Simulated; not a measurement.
# YF3: one molecule under many settings, part 2 of 2

Gaussian basis; the settings change from run to run.

## 7. wB97/x2c-TZVPPall

This run has atoms shaken by 0.03 Å.

Contents of in.yaml:

```yaml
crystal:
  periodic: [false, false, false]
  atoms:
    - {symbol: F, position_ang: [-0.056739, 0.418132, 1.979980]}
    - {symbol: Y, position_ang: [0.016612, 0.001537, 0.033633]}
    - {symbol: F, position_ang: [0.835552, -1.766552, -0.590278]}
    - {symbol: F, position_ang: [-0.707659, 1.277023, -1.282175]}
basis:
  gaussian: {orbitals: x2c-TZVPPall}
hamiltonian: {xc: {name: wB97}}
output: {forces: true}
```

Run with:

```console
$ dft run in.yaml --threads 2 --pin off --events-out ev --progress --plain --max-ram 32768MiB --backend cpu
```

What it wrote:

```text
Functional definition: wB97
  name "wB97"
  cite "Chai & Head-Gordon, J. Chem. Phys. 128, 084106 (2008) doi:10.1063/1.2834918"
  cite "Becke, J. Chem. Phys. 107, 8554 (1997) doi:10.1063/1.475007"
  parameter omega = 0.4/bohr
  parameter cx1 = 1.13116
  parameter cx2 = -2.74915
  parameter cx3 = 12.0900
  parameter cx4 = -5.71642
  parameter css1 = -2.55352
  parameter css2 = 11.8926
  parameter css3 = -26.9452
  parameter css4 = 17.0927
  parameter cos1 = 3.99051
  parameter cos2 = -17.0066
  parameter cos3 = 1.07292
  parameter cos4 = 8.88211
  # The coefficients of nought are those of the uniform gas.
  exchange = spin_sum(e_x_unif_sr(omega)*poly(b97_u_x, 1, cx1, cx2, cx3, cx4)) + exact_x_lr(omega)
  correlation = spin_sum(e_c_pw_same_spin*poly(b97_u_same, 1, css1, css2, css3, css4))
      + integral(e_c_pw_opposite_spin*poly(b97_u_opposite, 1, cos1, cos2, cos3, cos4))
978 factors; their error is unknown
309 factors; integrals over basis functions are off by at most 6.7e-5 eV
mean field evaluation 1: about -100278.8373 eV, gradient 7.3e1 eV
mean field evaluation 2: about -100272.1091 eV, gradient 1.1e2 eV
mean field evaluation 4: about -100287.0686 eV, gradient 1.9e0 eV
mean field evaluation 8: about -100287.0740 eV, gradient 6.7e-2 eV
mean field evaluation 16: about -100287.0646 eV, gradient 2.9e-5 eV
mean field -100287.06463532 eV, -3685.4816483340 hartree, gradient 2.9e-5 eV, S^2 0.000000; 0 other end points of the search recorded, 0 dependent functions left out
the calculation of the forces begins
reference -100287.06460883 eV, -3685.4816473607 hartree; 33, 33 occupied and 139, 139 virtual orbitals, 978 factors
Total energy: -100287.06460883 eV, -3685.4816473607 hartree
Relativity: scalar
Atom 0 at    -0.056739     0.418132     1.979980 Å, force    -0.030918     0.104772     0.297677 eV/Å
Atom 1 at     0.016612     0.001537     0.033633 Å, force     0.545247    -1.108233     0.016497 eV/Å
Atom 2 at     0.835552    -1.766552    -0.590278 Å, force    -0.235584     0.507112     0.160619 eV/Å
Atom 3 at    -0.707659     1.277023    -1.282175 Å, force    -0.278745     0.496348    -0.474793 eV/Å
Dipole moment:    -0.034532     0.091372    -0.002425 e Å
```

It took 9 s on 2 threads, shared host; peak memory 0.35 GiB.

Largest force 1.235 eV/Å, dipole 0.47 D.

## 8. RPBE/STO-3G

Contents of in.yaml:

```yaml
crystal:
  periodic: [false, false, false]
  atoms:
    - {symbol: F, position_ang: [-0.073177, 0.429801, 1.939565]}
    - {symbol: Y, position_ang: [0.013555, -0.015191, -0.004874]}
    - {symbol: F, position_ang: [0.817599, -1.743438, -0.598959]}
    - {symbol: F, position_ang: [-0.702477, 1.268527, -1.356031]}
basis:
  gaussian: {orbitals: STO-3G}
hamiltonian: {xc: {name: RPBE}}
output: {forces: true}
```

Launched as before.

What it wrote:

```text
Functional definition: RPBE
  name "RPBE"
  cite "Hammer, Hansen & Nørskov, Phys. Rev. B 59, 7413 (1999) doi:10.1103/PhysRevB.59.7413"
  cite "Perdew, Burke & Ernzerhof, Phys. Rev. Lett. 77, 3865 (1996) doi:10.1103/PhysRevLett.77.3865"
  parameter kappa = 0.804
  parameter beta = 0.06672455060314922
  exchange = rpbe_x(kappa = kappa, mu = beta*pi^2/3)
  correlation = pbe_c(beta = beta)
542 factors; integrals over basis functions are off by at most 9.8e-5 eV
mean field evaluation 1: about -97805.4864 eV, gradient 2.2e0 eV
mean field evaluation 2: about -97805.4968 eV, gradient 1.8e0 eV
mean field evaluation 4: about -97805.5089 eV, gradient 3.6e-2 eV
mean field evaluation 8: about -97805.4640 eV, gradient 5.2e-2 eV
mean field -97805.46401683 eV, -3594.2845076939 hartree, gradient 2.5e-5 eV, S^2 0.000000; 0 other end points of the search recorded, 0 dependent functions left out
the calculation of the forces begins
reference -97805.46405203 eV, -3594.2845089874 hartree; 33, 33 occupied and 9, 9 virtual orbitals, 542 factors
Total energy: -97805.46405203 eV, -3594.2845089874 hartree
Atom 0 at    -0.073177     0.429801     1.939565 Å, force    -0.077288     0.397022     1.734690 eV/Å
Atom 1 at     0.013555    -0.015191    -0.004874 Å, force    -0.001401    -0.000496     0.000883 eV/Å
Atom 2 at     0.817599    -1.743438    -0.598959 Å, force     0.717606    -1.542207    -0.529970 eV/Å
Atom 3 at    -0.702477     1.268527    -1.356031 Å, force    -0.638917     1.145682    -1.205603 eV/Å
Dipole moment:    -0.000498    -0.000210     0.000176 e Å
```

Wall time 1.1 s (2 threads, shared host).

Largest force 1.782 eV/Å, dipole 0.00 D.

## 9. PBE0/def2-SVPD

Options: charge +1, multiplicity 2, a point charge of 2.00 e beside it.

in.yaml, as its differences from that of step 8:

```diff
@@ -8,4 +8,6 @@
 basis:
-  gaussian: {orbitals: STO-3G}
-hamiltonian: {xc: {name: RPBE}}
+  gaussian: {orbitals: def2-SVPD, point_charges: [{charge: 2.00, position_ang: [3.462, 0.041, -0.641]}]}
+total_charge: 1
+magnetization: {spin_polarized: true, initial_magnetization: 1}
+hamiltonian: {xc: {name: PBE0}}
 output: {forces: true}
```

Launched as before.

What it wrote:

```text
Functional definition: PBE0
  name "PBE0"
  cite "Adamo & Barone, J. Chem. Phys. 110, 6158 (1999) doi:10.1063/1.478522"
  cite "Perdew, Burke & Ernzerhof, Phys. Rev. Lett. 77, 3865 (1996) doi:10.1103/PhysRevLett.77.3865"
  parent pbe
  parameter a = 0.25
  parameter kappa = 0.804
  parameter beta = 0.06672455060314922
  exchange = (1 - a)*pbe_x(kappa = kappa, mu = beta*pi^2/3) + a*exact_x
  correlation = pbe_c(beta = beta)
906 factors; their error is unknown
mean field evaluation 1: about -9152.1174 eV, gradient 6.3e1 eV
mean field evaluation 2: about -8961.9282 eV, gradient 1.8e2 eV
mean field evaluation 4: about -9163.1658 eV, gradient 2.7e1 eV
mean field evaluation 8: about -9165.6540 eV, gradient 3.6e-1 eV
mean field evaluation 16: about -9165.7941 eV, gradient 6.5e-3 eV
mean field evaluation 32: about -9165.7941 eV, gradient 1.6e-5 eV
mean field -9165.79407489 eV, -336.8367194540 hartree, gradient 5.3e-6 eV, S^2 0.766535; 6 other end points of the search recorded, 0 dependent functions left out
the calculation of the forces begins
reference -9165.79412447 eV, -336.8367212760 hartree; 19, 18 occupied and 84, 85 virtual orbitals, 906 factors
Total energy: -9165.79412447 eV, -336.8367212760 hartree
Atom 0 at    -0.073177     0.429801     1.939565 Å, force     0.274317     0.164146     1.079074 eV/Å
Atom 1 at     0.013555    -0.015191    -0.004874 Å, force    -3.496400    -0.883641     0.448224 eV/Å
Atom 2 at     0.817599    -1.743438    -0.598959 Å, force     1.882349     1.074068    -0.081180 eV/Å
Atom 3 at    -0.702477     1.268527    -1.356031 Å, force    -0.112830     0.677383    -0.909904 eV/Å
Dipole moment:    -0.847597     0.461144     0.275500 e Å
```

It took 15 s on 2 threads, shared host; peak memory 0.36 GiB.

Largest force 3.634 eV/Å, ⟨S²⟩ 0.767.

## 10. r2SCANh/def2-SVPD

Contents of in.yaml:

```yaml
crystal:
  periodic: [false, false, false]
  atoms:
    - {symbol: F, position_ang: [-0.073177, 0.429801, 1.939565]}
    - {symbol: Y, position_ang: [0.013555, -0.015191, -0.004874]}
    - {symbol: F, position_ang: [0.817599, -1.743438, -0.598959]}
    - {symbol: F, position_ang: [-0.702477, 1.268527, -1.356031]}
basis:
  gaussian: {orbitals: def2-SVPD}
hamiltonian: {xc: {name: r2SCANh}}
```

Same command.

What it wrote:

```text
Functional definition: r2SCANh
  name "r2SCANh"
  cite "Bursch, Neugebauer, Ehlert & Grimme, J. Chem. Phys. 156, 134105 (2022) doi:10.1063/5.0086040"
  cite "Furness, Kaplan, Ning, Perdew & Sun, J. Phys. Chem. Lett. 11, 8208 (2020) doi:10.1021/acs.jpclett.0c02405"
  cite "Furness, Kaplan, Ning, Perdew & Sun, J. Phys. Chem. Lett. 11, 9248 (2020) doi:10.1021/acs.jpclett.0c03077"
  parent r2scan
  parameter a = 0.1
  parameter k0 = 0.174
  parameter k1 = 0.065
  parameter a1 = 4.9479
  exchange = (1 - a)*r2scan_x(k0 = k0, k1 = k1, a1 = a1) + a*exact_x
  correlation = r2scan_c
850 factors; their error is unknown
mean field evaluation 1: about -9182.7046 eV, gradient 7.1e1 eV
mean field evaluation 2: about -9134.9126 eV, gradient 1.9e2 eV
mean field evaluation 4: about -9190.9445 eV, gradient 2.5e0 eV
mean field evaluation 8: about -9191.0036 eV, gradient 1.9e-2 eV
mean field -9191.00358682 eV, -337.7631519298 hartree, gradient 1.6e-5 eV, S^2 0.000000; 0 other end points of the search recorded, 0 dependent functions left out
reference -9191.00360306 eV, -337.7631525266 hartree; 19, 19 occupied and 84, 84 virtual orbitals, 850 factors
Total energy: -9191.00360306 eV, -337.7631525266 hartree
```

It took 2.8 s on 2 threads, shared host.

## 11. All runs side by side

```csv
level,charge,multiplicity,geometry,functions,energy (eV),time
HSE06/cc-pVTZ-DK,0,1,shaken,167,-100261.622,4.9 s
B97M-V/ANO-RCC-VTZP,0,1,relaxed,158,-100256.313,27 s
wB97X-V/def2-TZVPD,0,1,relaxed,160,-9201.070,6 s
B3LYP/x2c-TZVPPall,0,1,scaled,172,-100280.912,5.5 s
B3LYP5/def2-SVP,0,1,"relaxed, point charge",73,-9190.202,1.8 s
wB97/x2c-TZVPPall,0,1,shaken,172,-100287.065,9 s
RPBE/STO-3G,0,1,relaxed,42,-97805.464,1.1 s
PBE0/def2-SVPD,1,2,"relaxed, point charge",103,-9165.794,15 s
r2SCANh/def2-SVPD,0,1,relaxed,103,-9191.004,2.8 s
```

## 12. Results

The summary covers parts 1 to 2.

| quantity | value |
| --- | --- |
| runs | 9 |
| quickest | RPBE/STO-3G, 1.1 s |
| slowest | B97M-V/ANO-RCC-VTZP, 27 s |
| spread of total energies, same state and geometry | 91065.3 eV |
| dipole, same state and geometry | 0.00 to 0.01 D |

**Reading.** B97M-V/ANO-RCC-VTZP took 24 times as long as RPBE/STO-3G. The jobs differ in tasks and options as well as level. The totals spread over 91065 eV; they can't be compared across methods or bases. Some of these runs are scalar-relativistic and others not, which shifts the totals of all-electron atoms past neon by eV; core potentials, where a basis has them, take the core out of the total altogether. At the PBE0-D4/def2-TZVP geometry and in the same state, runs without warnings or point charges leave forces up to 1.78 eV/Å (RPBE/STO-3G), against 3.1 eV/Å where the atoms were moved.
